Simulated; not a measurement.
Program: an electronic-structure code.

Input:

```yaml
crystal:
  lattice:
    - [-4.1617, -4.1617, 0.0]
    - [4.1617, -4.1617, 0.0]
    - [0.0, 0.0, 5.3266]
  atoms:
    - { symbol: Si, position: [0.49153798, 0.50885511, 0.00512779] }
    - { symbol: Si, position: [0.0050759, 0.50158039, 0.25423188] }
    - { symbol: O, position: [0.19674604, 0.47624509, 0.00779118] }
    - { symbol: O, position: [-0.02819189, 0.19947604, 0.2657364] }
    - { symbol: O, position: [0.81827901, 0.54615606, -0.01986504] }
    - { symbol: O, position: [0.0015165, 0.80129074, 0.28309344] }
    - { symbol: Si, position: [0.51044482, 0.50448546, 0.50203241] }
    - { symbol: Si, position: [0.03324969, 0.45909651, 0.72876313] }
    - { symbol: O, position: [0.21236628, 0.45059071, 0.47969627] }
    - { symbol: O, position: [-0.01689216, 0.18580778, 0.76256393] }
    - { symbol: O, position: [0.81135825, 0.49796792, 0.50332103] }
    - { symbol: O, position: [0.08594056, 0.73724744, 0.70679417], spin: 0.09 }
    - { symbol: Si, position: [-0.02363274, 0.01198256, 0.03611882] }
    - { symbol: Si, position: [0.47786418, 0.01466397, 0.2625371] }
    - { symbol: O, position: [0.66014215, 0.02402793, 0.02241272] }
    - { symbol: O, position: [0.49135997, 0.70345252, 0.25618069] }
    - { symbol: O, position: [0.28257543, 0.01301561, 0.01383575] }
    - { symbol: O, position: [0.52061647, 0.31962922, 0.24979974] }
    - { symbol: Si, position: [-0.02046449, -0.01914861, 0.52736249] }
    - { symbol: Si, position: [0.48462031, 0.01021277, 0.76410143] }
    - { symbol: O, position: [0.67657955, 0.00599964, 0.50928136] }
    - { symbol: O, position: [0.48914549, 0.70101457, 0.75451761] }
    - { symbol: O, position: [0.29202393, 0.02290929, 0.51156059] }
    - { symbol: O, position: [0.50703398, 0.31580893, 0.75827732] }
    - { symbol: B, position: [0.88886099, 0.77205695, 0.85072838], spin: 0.15 }
magnetization:
  spin_polarized: true
basis:
  ecutwfc: 420.0
kpoints:
  mp_grid: { grid: [2, 2, 2] }
hamiltonian:
  xc: pbe
  pseudopotentials: { kind: paw, paw: { folder: soft_1 } }
scf:
  occupations: { method: fermi_dirac, width: 0.02 }
  lower_state_search: "off"
neb:
  images: 7
  f_tol: 0.05
  initial_path: idpp
  max_iterations: 43
  final_atoms:
    - { symbol: Si, position: [0.44350019, 0.39738096, 0.01230975] }
    - { symbol: Si, position: [0.00249544, 0.51041184, 0.25199419] }
    - { symbol: O, position: [0.18840602, 0.49613543, -0.00144707] }
    - { symbol: O, position: [0.00803148, 0.20527472, 0.24831491] }
    - { symbol: O, position: [0.83130515, 0.51953111, -0.01077252] }
    - { symbol: O, position: [0.00639247, 0.81423164, 0.2455627] }
    - { symbol: Si, position: [0.50272904, 0.51019496, 0.50362488] }
    - { symbol: Si, position: [0.00432461, 0.50671742, 0.74066863] }
    - { symbol: O, position: [0.19313948, 0.50395807, 0.50486497] }
    - { symbol: O, position: [0.00357721, 0.20381078, 0.74759866] }
    - { symbol: O, position: [0.80572624, 0.50544103, 0.49328053] }
    - { symbol: O, position: [0.00523151, 0.81366506, 0.75064738] }
    - { symbol: Si, position: [0.0014203, 0.01132753, -0.00219872] }
    - { symbol: Si, position: [0.50852212, -0.01858141, 0.25382794] }
    - { symbol: O, position: [0.70015262, 0.04211497, -0.00361801] }
    - { symbol: O, position: [0.46213692, 0.71213666, 0.30509792] }
    - { symbol: O, position: [0.31444114, 0.01923588, -0.00206729] }
    - { symbol: O, position: [0.49111499, 0.28844408, 0.28423584] }
    - { symbol: Si, position: [0.00906855, 0.00892657, 0.49881281] }
    - { symbol: Si, position: [0.50821516, 0.00390597, 0.73703855] }
    - { symbol: O, position: [0.70880821, 0.01015127, 0.49380484] }
    - { symbol: O, position: [0.53444764, 0.71644093, 0.73579376] }
    - { symbol: O, position: [0.3022544, 0.00669212, 0.50782909] }
    - { symbol: O, position: [0.49373148, 0.29807313, 0.72667827] }
    - { symbol: B, position: [0.61837216, 0.64077546, 0.97646293] }
  order_check: true
```

Launched with:

```bash
$ dft run input.yaml --threads 2 --pin off --max-ram 5120MiB --backend cpu --events-out ev --progress --plain --runs-dir out
```

What happens?

The run ended unconverged.

```
[...]
Error: did not converge after 100 iterations: magnetization_residual = 7.45e-5 (threshold 1.00e-7), under the density mixer `msr1`, which `scf.mixing.algorithm: auto` chose by the deck's other keys (type `scf.mixing.algorithm: msr1` to keep it); raise `scf.max_iter`, which need not help a stalled SCF, or adjust the mixing (`scf.mixing`) or, under a smearing, its width (`scf.occupations.width`, in either direction: another width is another result); this run sums exchange and correlation on more …
```

Time and hardware: 4 timed runs behind this (inputs of 25 atoms; 2 unconverged or failed) lasted 1.9 to 30 min of wall time each, on 2 threads of Arm Neoverse V1. The hosts were shared, so the times are rough. The program was a development build.
